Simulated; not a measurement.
# ZrO2: a trial structure relaxed, part 2 of 3

Where does ZrO2 go from the start given, structure listed in a database for this formula (Pca2_1, No. 29)?

DFT r2SCAN, scalar-relativistic, plane waves, PAW. The steps go on from the part before.

### 3 Full relaxation

Contents of input.yaml:

```yaml
crystal:
  lattice:
    - [5.28340254, 0.0, 0.0]
    - [0.0, 5.07466648, 0.0]
    - [0.0, 0.0, 5.10110803]
  atoms:
    - { symbol: Zr, position: [0.03027406, 0.73353745, 0.74905537] }
    - { symbol: Zr, position: [0.53027406, 0.26646255, 0.74905537] }
    - { symbol: Zr, position: [0.96972594, 0.26646255, 0.24905537] }
    - { symbol: Zr, position: [0.46972594, 0.73353745, 0.24905537] }
    - { symbol: O, position: [0.2298769, 0.46329811, 0.50083504] }
    - { symbol: O, position: [0.36503085, 0.93263965, 0.60611058] }
    - { symbol: O, position: [0.86503085, 0.06736035, 0.60611058] }
    - { symbol: O, position: [0.7298769, 0.53670189, 0.50083504] }
    - { symbol: O, position: [0.13496915, 0.93263965, 0.10611058] }
    - { symbol: O, position: [0.7701231, 0.53670189, 0.00083504] }
    - { symbol: O, position: [0.63496915, 0.06736035, 0.10611058] }
    - { symbol: O, position: [0.2701231, 0.46329811, 0.00083504] }
basis:
  ecutwfc: 500
kpoints:
  mp_grid: { grid: [4, 6, 6] }
hamiltonian:
  xc: r2scan
scf:
  occupations: { method: gaussian, width: 0.02 }
output:
  forces: true
  stress: true
  eigenvalues: true
relax:
  adjacent_minimum: "off"
  f_tol: 0.01
  max_steps: 80
  cell: { stress_tol: 0.05 }
```

On the command line:

```console
> dft run input.yaml --threads 1 --pin off --max-ram 3072MiB --backend cpu --events-out ev --progress --plain --runs-dir out
```

Output:

```text
Warning: RAYON_NUM_THREADS=1 ignored (pool sized by the plan → 1); use --threads N
Engine: dft, aarch64-unknown-linux-gnu
Pseudopotentials: kind: paw
Pseudopotential: Zr, paw, valence charge 12, recommended cutoff 500 eV (meta_gga), Zr.paw
Pseudopotential: O, paw, valence charge 6, recommended cutoff 500 eV (meta_gga), O.paw
Functional definition: r2SCAN
  parameter k0 = 0.174
  parameter k1 = 0.065
  parameter a1 = 4.9479
  exchange = r2scan_x(k0 = k0, k1 = k1, a1 = a1)
  correlation = r2scan_c
Crystal: 12 atoms, lattice volume = 136.768 Å³
Basis set: ecut = 500 eV, 3495 PW (Γ), exchange–correlation on 160×160×160 points (64 copies of the dense FFT grid, shifted against one another)
Bands: 60, of which v1, the nominal top of the filled ones, is band 48 counted from 1 (47 counted from 0)
Symmetry: 4 space group operations
Space group: Pca21 (ITA 29), of the structure as read, at distance tolerance 5.2e-5 Å
k-points: 48 of 144 (time reversal used)
Non-local potential: Zr, projectors of the file, l = 0: 3, l = 1: 2, l = 2: 2, l = 3: 2
Non-local potential: O, projectors of the file, l = 0: 2, l = 1: 2, l = 2: 1
PAW form: soft (Blöchl's): semilocal exchange-correlation on the pseudo side does not see the compensation charge
PAW frozen core: Zr, regenerated for the run's functional (the file was generated under x = pbe(κ = 0.804, μ = 0.2195149727645171), c = pbe(β = 0.06672455060314922))
PAW frozen core: O, regenerated for the run's functional (the file was generated under x = pbe(κ = 0.804, μ = 0.2195149727645171), c = pbe(β = 0.06672455060314922))
PAW one-centre angular grid: Zr, 590 points (default); XC on 160 Gauss nodes
PAW one-centre angular grid: O, 302 points (default); XC on 160 Gauss nodes
Initial density: superposition of atomic densities (neutral atoms: chi_scale 0, normalization atom), corrected by the library's trained network
Initial wavefunctions: pseudopotential atomic-orbital guess
Functional: x = r2scan, c = r2scan; τ floored in thin density (d = 2e-4 eV/Å³)
SCF iter   1: F=—  HF=-21352.496490 eV  |F-HF|=—  |Δ(HF+E_count)|=         —  Δρ=1.52e-2  dr2=3.89e-1  dr2_τ=7.43e-1  ethr=1.77e-3  ⟨swp⟩=6.1  Hψ=10255  notcnv=0
preconditioner: auto → Resta (q_TF=auto, 2.572 Å⁻¹)  ε∞=3.8  [insulator: Δε(μ)=4.746 eV  Ē_g=17.756 eV  σ=0.020 eV  W_gap=1.00  n_scr=32 (ndim 8)  ℏωp=29.8 eV  f_vac=0.004  D(μ)=0.00/eV (n_scr^D=0)  ε∞_Penn≈3.8]
SCF iter   2: F=—  HF=-21352.710417 eV  |F-HF|=—  |Δ(HF+E_count)|=   2.14e-1  Δρ=6.85e-3  dr2=2.81e-2  dr2_τ=1.47e-2  ethr=4.05e-4  ⟨swp⟩=2.2  Hψ=5074  notcnv=0  defer=256
SCF iter   3: F=—  HF=-21352.709437 eV  |F-HF|=—  |Δ(HF+E_count)|=   9.81e-4  Δρ=2.93e-3  dr2=6.27e-3  dr2_τ=8.34e-4  ethr=2.93e-5  ⟨swp⟩=3.0  Hψ=5248  notcnv=0  defer=256
SCF iter   4: F=—  HF=-21352.709443 eV  |F-HF|=—  |Δ(HF+E_count)|=   5.89e-6  Δρ=6.37e-4  dr2=3.41e-4  dr2_τ=7.42e-5  ethr=6.53e-6  ⟨swp⟩=2.5  Hψ=4939  notcnv=0  defer=256
SCF iter   5: F=—  HF=-21352.709468 eV  |F-HF|=—  |Δ(HF+E_count)|=   2.57e-5  Δρ=2.14e-4  dr2=5.13e-5  dr2_τ=9.73e-6  ethr=3.55e-7  ⟨swp⟩=2.0  Hψ=4160  notcnv=0  defer=256
SCF iter   6: F=—  HF=-21352.709480 eV  |F-HF|=—  |Δ(HF+E_count)|=   1.21e-5  Δρ=5.31e-5  dr2=3.27e-6  dr2_τ=3.22e-7  ethr=5.34e-8  ⟨swp⟩=2.0  Hψ=3775  notcnv=0  defer=256
SCF iter   7: F=—  HF=-21352.709482 eV  |F-HF|=—  |Δ(HF+E_count)|=   1.73e-6  Δρ=1.38e-5  dr2=2.63e-7  dr2_τ=1.90e-8  ethr=3.40e-9  ⟨swp⟩=2.0  Hψ=4495  notcnv=0  defer=256
SCF iter   8: F=-21352.709482 eV  HF=-21352.709482 eV  |F-HF|=8.29e-10  |Δ(HF+E_count)|=   8.35e-9  Δρ=1.28e-6  dr2=2.20e-9  dr2_τ=3.31e-10  ethr=1.04e-10  ⟨swp⟩=11.2  Hψ=11361  notcnv=0
SCF 1 converged in 8 iterations: F = -21352.709482 eV  dr2 = 2.20e-9
relax step   1: F+E_penalty+E_count = -21352.70948211 eV  Δ(F+E_penalty+E_count) = +0.000e0 eV  max|allowed force component| = 1.919e-2 eV/Å  Δτ_max = 0.0000 Å  P = -0.131 GPa  Ω = 136.768 Å³  (8 SCF iters, dr2 threshold 1.00e-7 eV, accepted)
Crystal: 12 atoms, lattice volume = 136.694 Å³
Initial density: handed on by an earlier stage of this run
Initial wavefunctions: those handed on with the density
iter 1 solved again at ethr=9.26e-8 eV; its pass at ethr=3.10e-3 eV (dr2=8.89e-5 eV) is discarded
SCF iter   1: F=—  HF=-21352.709732 eV  |F-HF|=—  |Δ(HF+E_count)|=         —  Δρ=3.43e-4  dr2=8.81e-5  dr2_τ=2.97e-3  ethr=9.26e-8  ⟨swp⟩=3.1  Hψ=11990  notcnv=0
preconditioner: auto → Resta (q_TF=auto, 2.572 Å⁻¹)  ε∞=3.9  [insulator: Δε(μ)=4.403 eV  Ē_g=17.579 eV  σ=0.020 eV  W_gap=1.00  n_scr=32 (ndim 8)  ℏωp=29.8 eV  f_vac=0.003  D(μ)=0.00/eV (n_scr^D=0)  ε∞_Penn≈3.9]
SCF iter   2: F=—  HF=-21352.709904 eV  |F-HF|=—  |Δ(HF+E_count)|=   1.72e-4  Δρ=1.89e-4  dr2=3.34e-5  dr2_τ=2.87e-6  ethr=9.18e-8  ⟨swp⟩=2.0  Hψ=5124  notcnv=0
SCF iter   3: F=—  HF=-21352.709899 eV  |F-HF|=—  |Δ(HF+E_count)|=   5.65e-6  Δρ=5.08e-5  dr2=1.58e-6  dr2_τ=6.40e-7  ethr=3.48e-8  ⟨swp⟩=2.0  Hψ=4056  notcnv=0
SCF iter   4: F=—  HF=-21352.709901 eV  |F-HF|=—  |Δ(HF+E_count)|=   1.85e-6  Δρ=2.35e-5  dr2=3.33e-7  dr2_τ=5.84e-8  ethr=1.64e-9  ⟨swp⟩=2.0  Hψ=4428  notcnv=0
SCF iter   5: F=—  HF=-21352.709901 eV  |F-HF|=—  |Δ(HF+E_count)|=   3.16e-7  Δρ=1.20e-5  dr2=1.25e-7  dr2_τ=2.06e-8  ethr=8.19e-11  ⟨swp⟩=7.9  Hψ=12532  notcnv=0
SCF iter   6: F=-21352.709901 eV  HF=-21352.709901 eV  |F-HF|=7.28e-11  |Δ(HF+E_count)|=   3.01e-8  Δρ=1.84e-6  dr2=2.91e-9  dr2_τ=4.53e-10  ethr=8.19e-11  ⟨swp⟩=4.3  Hψ=9251  notcnv=0
SCF 2 converged in 6 iterations: F = -21352.709901 eV  dr2 = 2.91e-9
relax step   2: F+E_penalty+E_count = -21352.70990098 eV  Δ(F+E_penalty+E_count) = -4.189e-4 eV  max|allowed force component| = 1.295e-2 eV/Å  Δτ_max = 0.0033 Å  P = +0.024 GPa  Ω = 136.694 Å³  energy of the carried Pulay correction = +5.920e-5 eV  (6 SCF iters, dr2 threshold 7.86e-8 eV, accepted)
Crystal: 12 atoms, lattice volume = 136.692 Å³
Basis set: ecut = 500 eV, 3487 PW (Γ), exchange–correlation on 160×160×160 points (64 copies of the dense FFT grid, shifted against one another)
iter 1 solved again at ethr=7.12e-8 eV; its pass at ethr=3.10e-3 eV (dr2=6.84e-5 eV) is discarded
SCF iter   1: F=—  HF=-21352.709969 eV  |F-HF|=—  |Δ(HF+E_count)|=         —  Δρ=2.99e-4  dr2=7.21e-5  dr2_τ=2.26e-3  ethr=7.12e-8  ⟨swp⟩=2.7  Hψ=11901  notcnv=0
preconditioner: auto → Resta (q_TF=auto, 2.572 Å⁻¹)  ε∞=3.9  [insulator: Δε(μ)=4.406 eV  Ē_g=17.580 eV  σ=0.020 eV  W_gap=1.00  n_scr=32 (ndim 8)  ℏωp=29.8 eV  f_vac=0.003  D(μ)=0.00/eV (n_scr^D=0)  ε∞_Penn≈3.9]
SCF iter   2: F=—  HF=-21352.710083 eV  |F-HF|=—  |Δ(HF+E_count)|=   1.14e-4  Δρ=1.67e-4  dr2=2.69e-5  dr2_τ=2.20e-6  ethr=7.12e-8  ⟨swp⟩=2.1  Hψ=5107  notcnv=0
SCF iter   3: F=—  HF=-21352.710081 eV  |F-HF|=—  |Δ(HF+E_count)|=   1.57e-6  Δρ=5.91e-5  dr2=2.75e-6  dr2_τ=8.21e-7  ethr=2.80e-8  ⟨swp⟩=2.0  Hψ=4140  notcnv=0
SCF iter   4: F=—  HF=-21352.710082 eV  |F-HF|=—  |Δ(HF+E_count)|=   9.97e-7  Δρ=2.39e-5  dr2=3.34e-7  dr2_τ=6.62e-8  ethr=2.87e-9  ⟨swp⟩=2.0  Hψ=4296  notcnv=0
SCF iter   5: F=—  HF=-21352.710083 eV  |F-HF|=—  |Δ(HF+E_count)|=   2.56e-7  Δρ=1.30e-5  dr2=1.01e-7  dr2_τ=1.47e-8  ethr=3.48e-10  ⟨swp⟩=2.0  Hψ=4016  notcnv=0
SCF iter   6: F=-21352.710083 eV  HF=-21352.710083 eV  |F-HF|=1.31e-10  |Δ(HF+E_count)|=   1.01e-7  Δρ=1.46e-6  dr2=1.35e-9  dr2_τ=2.07e-10  ethr=4.25e-11  ⟨swp⟩=6.9  Hψ=11363  notcnv=0
SCF 3 converged in 6 iterations: F = -21352.710083 eV  dr2 = 1.35e-9
relax step   3: F+E_penalty+E_count = -21352.71008285 eV  Δ(F+E_penalty+E_count) = -1.819e-4 eV  max|allowed force component| = 6.452e-3 eV/Å  Δτ_max = 0.0029 Å  P = +0.051 GPa  Ω = 136.692 Å³  energy of the carried Pulay correction = +6.100e-5 eV  (6 SCF iters, dr2 threshold 4.08e-8 eV, accepted)
Crystal: 12 atoms, lattice volume = 136.738 Å³
iter 1 solved again at ethr=5.33e-8 eV; its pass at ethr=3.10e-3 eV (dr2=5.11e-5 eV) is discarded
SCF iter   1: F=—  HF=-21352.710044 eV  |F-HF|=—  |Δ(HF+E_count)|=         —  Δρ=2.44e-4  dr2=5.18e-5  dr2_τ=1.23e-3  ethr=5.33e-8  ⟨swp⟩=2.6  Hψ=11733  notcnv=0
preconditioner: auto → Resta (q_TF=auto, 2.572 Å⁻¹)  ε∞=3.9  [insulator: Δε(μ)=4.406 eV  Ē_g=17.579 eV  σ=0.020 eV  W_gap=1.00  n_scr=32 (ndim 8)  ℏωp=29.8 eV  f_vac=0.003  D(μ)=0.00/eV (n_scr^D=0)  ε∞_Penn≈3.9]
SCF iter   2: F=—  HF=-21352.710069 eV  |F-HF|=—  |Δ(HF+E_count)|=   2.50e-5  Δρ=1.36e-4  dr2=1.84e-5  dr2_τ=1.66e-6  ethr=5.33e-8  ⟨swp⟩=2.0  Hψ=4416  notcnv=0
SCF iter   3: F=—  HF=-21352.710065 eV  |F-HF|=—  |Δ(HF+E_count)|=   3.52e-6  Δρ=5.13e-5  dr2=2.14e-6  dr2_τ=6.27e-7  ethr=1.92e-8  ⟨swp⟩=2.0  Hψ=4371  notcnv=0
SCF iter   4: F=—  HF=-21352.710065 eV  |F-HF|=—  |Δ(HF+E_count)|=   4.67e-7  Δρ=1.91e-5  dr2=2.10e-7  dr2_τ=3.49e-8  ethr=2.23e-9  ⟨swp⟩=2.0  Hψ=4410  notcnv=0
SCF iter   5: F=—  HF=-21352.710065 eV  |F-HF|=—  |Δ(HF+E_count)|=   1.41e-7  Δρ=9.73e-6  dr2=5.31e-8  dr2_τ=8.05e-9  ethr=2.18e-10  ⟨swp⟩=2.0  Hψ=3984  notcnv=0
SCF iter   6: F=-21352.710065 eV  HF=-21352.710065 eV  |F-HF|=5.75e-10  |Δ(HF+E_count)|=   5.73e-8  Δρ=1.05e-6  dr2=7.91e-10  dr2_τ=1.37e-10  ethr=1.47e-11  ⟨swp⟩=7.1  Hψ=11913  notcnv=0
SCF 4 converged in 6 iterations: F = -21352.710065 eV  dr2 = 7.91e-10
relax step   4: F+E_penalty+E_count = -21352.71006490 eV  Δ(F+E_penalty+E_count) = +1.795e-5 eV  max|allowed force component| = 3.971e-3 eV/Å  Δτ_max = 0.0022 Å  P = +0.014 GPa  Ω = 136.738 Å³  energy of the carried Pulay correction = +2.420e-5 eV  (6 SCF iters, dr2 threshold 1.41e-8 eV, accepted)
Initial wavefunctions: pseudopotential atomic-orbital guess (no wavefunctions were taken with the density)
iter 1 solved again at ethr=1.40e-8 eV; its pass at ethr=3.10e-3 eV (dr2=1.35e-5 eV) is discarded
SCF iter   1: F=—  HF=-21352.710054 eV  |F-HF|=—  |Δ(HF+E_count)|=         —  Δρ=1.28e-5  dr2=7.25e-9  dr2_τ=2.03e-8  ethr=1.40e-8  ⟨swp⟩=4.2  Hψ=20344  notcnv=0
SCF iter   2: F=—  HF=-21352.710054 eV  |F-HF|=—  |Δ(HF+E_count)|=   5.45e-8  Δρ=6.50e-6  dr2=1.91e-9  dr2_τ=2.71e-8  ethr=7.55e-12  ⟨swp⟩=2.9  Hψ=5586  notcnv=0
SCF iter   3: F=—  HF=-21352.710055 eV  |F-HF|=—  |Δ(HF+E_count)|=   1.47e-7  Δρ=7.15e-7  dr2=4.01e-10  dr2_τ=1.83e-10  ethr=1.99e-12  ⟨swp⟩=2.1  Hψ=4895  notcnv=0
SCF iter   4: F=-21352.710055 eV  HF=-21352.710055 eV  |F-HF|=1.82e-11  |Δ(HF+E_count)|=  3.93e-10  Δρ=1.37e-7  dr2=9.67e-12  dr2_τ=6.49e-12  ethr=1.00e-12  ⟨swp⟩=5.2  Hψ=9798  notcnv=0
SCF 5 converged in 4 iterations: F = -21352.710055 eV  dr2 = 9.67e-12
relax step   5: F+E_penalty+E_count = -21352.71005452 eV  Δ(F+E_penalty+E_count) = +1.038e-5 eV  max|allowed force component| = 3.971e-3 eV/Å  Δτ_max = 0.0000 Å  P = +0.014 GPa  Ω = 136.738 Å³  stress off target by 3.59e-2 GPa  SCF on the basis re-selected at this cell (its energy is not comparable with the rows above)  (4 SCF iters)
basis re-selected at this cell: Δ(F+E_penalty+E_count) = +1.038e-5 eV, ΔP = -0.000 GPa vs the last step (what re-selecting the basis moved, of the pressure what is left beyond the Pulay correction that the steps carried, after the strain that the cell walked since its last selection, with what the two solves' SCF thresholds leave and, on support functions, any second-order correction that the steps lacked; it is no measure of the basis error at this ecutwfc). This SCF's stress stands 3.59e-2 GPa from its target on what of the cell is left free (relax.cell.stress_tol is 5.00e-2 GPa) and its largest allowed force component is 3.97e-3 eV/Å (relax.f_tol is 1.00e-2 eV/Å): within both
SCF converged after 4 iterations
Free energy (F): -21352.710055 eV
Harris-Foulkes:  -21352.710055 eV  (|F-HF|=1.82e-11)
Internal energy: -21352.710055 eV  (E = F + TS)
E sigma→0 (E₀):  -21352.710055 eV
Fermi energy:    12.961317 eV
--- Per-component energies (eV) ---
  E_band       = -390.483261
  E_kinetic    = 2755.308073
  E_local      = -4759.312014  (includes V_loc(G=0)·N_el)
  E_nonlocal   = 678.299458
  E_hartree    = 1573.582967
  E_xc         = -1221.456238
  E_vxc        = -1704.403055  (∫ρ·V_xc dr)
  E_paw        = -13158.339116  (= ΣΔE_a)
  E_vpaw       = -611.304674  (= ΣTr[D̂ρ^β])
  E_aug_tail   = 0.008106  (compensation charges beyond the density's cutoff)
  E_vtau       = 103.754884  (kinetic-family band-sum trace: ∫τ·v_τ [+ j·A + Jᵃ·Aᵃ] dr)
  E_ewald      = -7219.886797
  E_core_change = -0.914494  (= ΣΔE_core)
  E_smearing   = -0.000000  (= −TS)
  E_closure    = -0.000000  (closes the sum)
  Σ components = -21352.710055   (vs F -21352.710055, Δ=0.00e0)
--- Forces (eV/Å), atoms counted from 1 ---
  atom   1  Zr    -0.00018862     0.00202242    -0.00052404
  atom   2  Zr    -0.00018862    -0.00202242    -0.00052404
  atom   3  Zr     0.00018862    -0.00202242    -0.00052404
  atom   4  Zr     0.00018862     0.00202242    -0.00052404
  atom   5  O      0.00397116     0.00214211    -0.00027857
  atom   6  O      0.00050905    -0.00246494     0.00079348
  atom   7  O      0.00050905     0.00246494     0.00079348
  atom   8  O      0.00397116    -0.00214211    -0.00027857
  atom   9  O     -0.00050905    -0.00246494     0.00079348
  atom  10  O     -0.00397116    -0.00214211    -0.00027857
  atom  11  O     -0.00050905     0.00246494     0.00079348
  atom  12  O     -0.00397116     0.00214211    -0.00027857
  max |Σ_I F_I| component: 3.65e-5 eV/Å
--- Stress (GPa, compression-positive) ---
       -0.016900       0.000000       0.000000
        0.000000       0.022863       0.000000
        0.000000       0.000000       0.035910
  P = ⅓ Tr σ = 0.0140 GPa (0.140 kbar)
--- Band table (eV; the first three rows and the last of 48) ---
  k-point 0: bands = ["-38.3377", "-38.2767", "-38.2746", "-38.2714", "-16.2536", "-16.2516", "-16.2232", "-15.8106", "-15.7193", "-15.6818", "-15.6781", "-15.6428", "-15.6246", "-15.5040", "-15.4828", "-15.4759", "-7.9183", "-6.8363", "-6.6953", "-6.6877", "-5.9576", "-5.9151", "-5.8754", "-5.6618", "5.5872", "5.7005", "5.8067", "6.1340", "6.3444", "6.3891", "7.7333", "7.7724", "7.8602", "7.9605", "8.2914", "8.4502", "8.7475", "8.7504", "8.8819", "9.2424", "9.3077", "9.5796", "9.6958", "9.8508", "9.9959", "10.4910", "10.6391", "10.7584", "15.6869", "15.7094", "15.9074", "16.1970", "16.2364", "16.5199", "16.6792", "16.9962", "17.2100", "17.6277", "17.6498", "17.7388"]
  k-point 1: bands = ["-38.3332", "-38.2766", "-38.2759", "-38.2748", "-16.2203", "-16.2118", "-16.2004", "-15.8425", "-15.7180", "-15.7107", "-15.6911", "-15.6423", "-15.6049", "-15.5242", "-15.5158", "-15.4938", "-7.7949", "-6.8222", "-6.7010", "-6.6586", "-6.0077", "-5.9491", "-5.8797", "-5.7149", "5.7110", "5.7194", "5.9031", "6.2007", "6.4046", "6.6721", "7.5440", "7.6557", "7.7869", "7.9190", "8.1288", "8.5151", "8.5813", "8.7293", "8.7740", "9.3132", "9.4075", "9.5301", "9.7550", "9.8271", "9.8808", "10.4460", "10.5981", "10.6899", "15.5176", "15.7104", "15.9047", "16.1626", "16.3353", "16.5873", "16.6774", "16.7667", "17.3569", "17.7656", "17.7849", "17.7889"]
  k-point 2: bands = ["-38.3211", "-38.2880", "-38.2762", "-38.2751", "-16.1358", "-16.1306", "-16.1050", "-15.9323", "-15.8107", "-15.7099", "-15.6896", "-15.6814", "-15.5915", "-15.5765", "-15.5463", "-15.5210", "-7.4644", "-6.7873", "-6.7183", "-6.6994", "-6.1402", "-5.9296", "-5.8915", "-5.8589", "5.7460", "5.9926", "6.3837", "6.4077", "6.6584", "7.0877", "7.1642", "7.1817", "7.4593", "7.9267", "8.0878", "8.3003", "8.5584", "8.7041", "8.8247", "8.9210", "9.0042", "9.3984", "9.7778", "9.9222", "10.1799", "10.4293", "10.5219", "10.5662", "15.3055", "15.6204", "15.7505", "16.0042", "16.5640", "16.6847", "16.6911", "16.7481", "17.6250", "17.8012", "17.8624", "17.8659"]
  k-point 47: bands = ["-38.2900", "-38.2900", "-38.2900", "-38.2900", "-16.2173", "-16.2173", "-16.2173", "-16.2173", "-15.5924", "-15.5924", "-15.5924", "-15.5924", "-15.5387", "-15.5387", "-15.5387", "-15.5387", "-7.0621", "-7.0621", "-7.0621", "-7.0621", "-5.8157", "-5.8157", "-5.8157", "-5.8157", "6.6822", "6.6822", "6.6822", "6.6822", "6.9024", "6.9024", "6.9024", "6.9024", "8.0463", "8.0463", "8.0463", "8.0463", "8.7166", "8.7166", "8.7166", "8.7166", "9.3257", "9.3257", "9.3257", "9.3257", "9.9290", "9.9290", "9.9290", "9.9290", "15.3724", "15.3724", "15.3724", "15.3724", "16.3646", "16.3646", "16.3646", "16.3646", "17.3767", "17.3767", "17.3767", "17.3767"]
--- Relaxed structure (4 steps of the walk, 4 accepted, 1 SCFs on fresh bases) ---
  F+E_penalty+E_count = -21352.71005452 eV   max|allowed force component| = 3.971e-3 eV/Å   (the final SCF, on the basis selected at the relaxed cell)
  cell:  # Å, volume = 136.7379 Å³
    - [5.2876638805021345, 0.0, 0.0]
    - [0.0, 5.072518489385276, 0.0]
    - [0.0, 0.0, 5.098019294310601]
  atoms:
    - { symbol: Zr, position: [0.030539278513029327, 0.7335769686740228, 0.7489125704642018] }
    - { symbol: Zr, position: [0.5305392785130293, 0.2664230313259771, 0.7489125704642018] }
    - { symbol: Zr, position: [0.9694607214869706, 0.2664230313259771, 0.2489125704642019] }
    - { symbol: Zr, position: [0.4694607214869706, 0.7335769686740228, 0.2489125704642019] }
    - { symbol: O, position: [0.22913386183822737, 0.4637300385819212, 0.5001809917273442] }
    - { symbol: O, position: [0.36566957086257146, 0.932497068503962, 0.6069074278084537] }
    - { symbol: O, position: [0.8656695708625713, 0.06750293149603763, 0.6069074278084537] }
    - { symbol: O, position: [0.7291338618382274, 0.5362699614180787, 0.5001809917273442] }
    - { symbol: O, position: [0.13433042913742846, 0.932497068503962, 0.10690742780845382] }
    - { symbol: O, position: [0.7708661381617725, 0.5362699614180787, 0.00018099172734426942] }
    - { symbol: O, position: [0.6343304291374283, 0.06750293149603763, 0.10690742780845382] }
    - { symbol: O, position: [0.2708661381617726, 0.4637300385819212, 0.00018099172734426942] }
```

It took 7.7 min on 1 thread of Arm Neoverse V2, shared host; peak memory 0.79 GiB.

Step by step:

| step | E - E(step 1) (eV/cell) | largest force component (eV/Å) | pressure (GPa) | volume (Å³) |
| --- | --- | --- | --- | --- |
| 1 | 0.0000 | 0.0192 | -0.13 | 136.77 |
| 2 | -0.0004 | 0.0129 | 0.02 | 136.69 |
| 3 | -0.0006 | 0.0065 | 0.05 | 136.69 |
| 4 | -0.0006 | 0.0040 | 0.01 | 136.74 |
| 5 | -0.0006 | 0.0040 | 0.01 | 136.74 |

Step 1 is the start. Step 5 repeats the geometry before it on a plane-wave basis chosen anew for that cell, so its energy need not be comparable with the rows above.

|  | before | after | change |
| --- | --- | --- | --- |
| a (Å) | 5.283 | 5.288 | +0.1 % |
| b (Å) | 5.075 | 5.073 | 0.0 % |
| c (Å) | 5.101 | 5.098 | -0.1 % |
| volume (Å³/atom) | 11.40 | 11.39 | 0.0 % |
| shortest distance (Å) | 2.041 | 2.038 | -0.1 % |
| space group (0.01 Å) | Pca2_1 | Pca2_1 | same |

Forces and stress were held to the start's 4 operations: a distortion of lower symmetry was not tested.

(Part 2 of 3 ends here.)
